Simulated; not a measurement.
# Cr⁺ in [Ar] 3d5: an all-electron calculation

Wanted: eigenvalues, radial structure and energy terms of the chromium ion Cr+.

The numbers are computed with a radial shooting solver on a logarithmic mesh, Libxc functionals (scalar-relativistic Kohn-Sham, SCAN, spin-polarised, spherical densities, finite nucleus; open shells are filled with parallel spins first), except any that are marked as measured or tabulated.

**1. What is computed**

```
element            : chromium (Z = 24)
charge             : +1
electrons          : 23
configuration      : [Ar] 3d5
nuclear rms radius : 3.6452 fm
```

The outer shells:

Cr⁺
```
[Ar] core
3d [↑ ][↑ ][↑ ][↑ ][↑ ]
```

**2. The run**

The run's settings:

```text
Z 24
configuration [Ar] 3d5 4s0 4p0
relativity scalar-relativistic
functional scan,scan
spin polarised
nucleus finite rms 3.6452 fm
c 137.035999084
```

Command:

```sh
python run_ks.py task.json out
```

The same process makes all the runs of this session.

What does the calculation give?

The runs gave:

```
                        quantity                   value
                    total energy     -1050.80869 hartree
exchange-correlation share of it                  4.67 %
                            −T/E                  1.0102
          highest occupied level       3d up, -11.021 eV
    most extended occupied level  3d up, <r> = 1.37 bohr
 radius at density 0.001 e/bohr³               3.52 bohr
    maxima of the radial density                       3
         ionisation energy, NIST        16.486 (exp.) eV
```

The radial density shows 3 maxima for 3 occupied principal shells. Relativity lifts −T/E to 1.010. The top level binds by 11.021 eV, 67 % of the NIST ionisation energy of 16.486 eV; the potential of a semilocal functional falls off too fast, so its top eigenvalue is too shallow. Open shells are spherical and high-spin; term and fine-structure splittings are not resolved.

**Sources of the measured values.**

From NIST: ionisation energy of Cr⁺ 16.4863 eV.

Time and hardware: the run behind this took 0.25 s of wall time on one thread of Arm Neoverse N1. The host was shared with other jobs, which can slow a run.
